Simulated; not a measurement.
# CaC2 under changes of volume

One of the cells (16.206 Å³/atom); the others are scaled copies at fixed shape and fractional positions:

```
Ca C
1.0
     3.57890   -1.91529    0.00000
     3.57890    1.91529    0.00000
    -2.16425    0.00000    7.09293
Ca C
2 4
Direct
  0.20259 0.20259 0.24649
  0.79741 0.79741 0.75351
  0.54814 0.54814 0.94175
  0.45186 0.45186 0.05825
  0.92078 0.92078 0.43569
  0.07922 0.07922 0.56431
```

The cell comes from a database or a generator and needn't be the stable form of this composition.

* Program: an electronic-structure code
* Functional: PBE
* Potentials or basis: built-in PAW
* Cutoff: 420 eV (not typed: the program's choice for these potentials)
* k mesh: 8 × 8 × 4
* Occupations: fermi-dirac, width 0.05 eV
* Spin: no spin polarisation

```tsv
volume (Å³/atom)	energy over the lowest point (meV/atom)	pressure (GPa)	gap on the mesh (eV)	largest force (eV/Å)
15.234	25.06	7.6	2.19	2.402
15.558	?	?	?	?
15.882	3.99	3.0	2.24	1.080
16.206	0.05	1.0	2.27	0.483
16.531	0.00	-0.9	2.29	0.091
16.855	3.47	-2.5	2.31	0.623
17.179	10.13	-4.0	2.32	1.123
```

Question: What does the run at 15.558 Å³/atom give?

Answer: Energy over the lowest point 12.18 meV/atom; pressure 5.2 GPa; gap on the mesh 2.22 eV; largest force 1.719 eV/Å.

Worked out: A Birch-Murnaghan fit of order 3 (a polynomial in V^(-2/3)) to the other rows has its minimum at 16.37 Å³/atom with B0 = V·E''(V) = 92 GPa and B' = 3.8 at fixed shape and positions, which overstates the stiffness. It gives 12.18 meV/atom at 15.558 Å³/atom, against the run's 12.18, and -dE/dV = 5.2 GPa, against 5.2. 

Energies are extrapolated to zero smearing.

Caveats: forces of over 1 eV/Å show positions far from the minimum, so gaps and moduli don't describe the material at rest (some runs).

A mesh can miss the band edges.

Run times: 7 timed runs behind this (PBE single point; inputs of 6 atoms) took 3.6 to 5.8 s of wall time each (median 3.8 s), on 2 threads of Arm Neoverse V2. Launch command: `dft run input.yaml --threads 2 --pin off --max-ram 5120MiB --backend cpu --events-out ev --progress --plain --runs-dir out`. The hosts were shared, and the program was a development build.
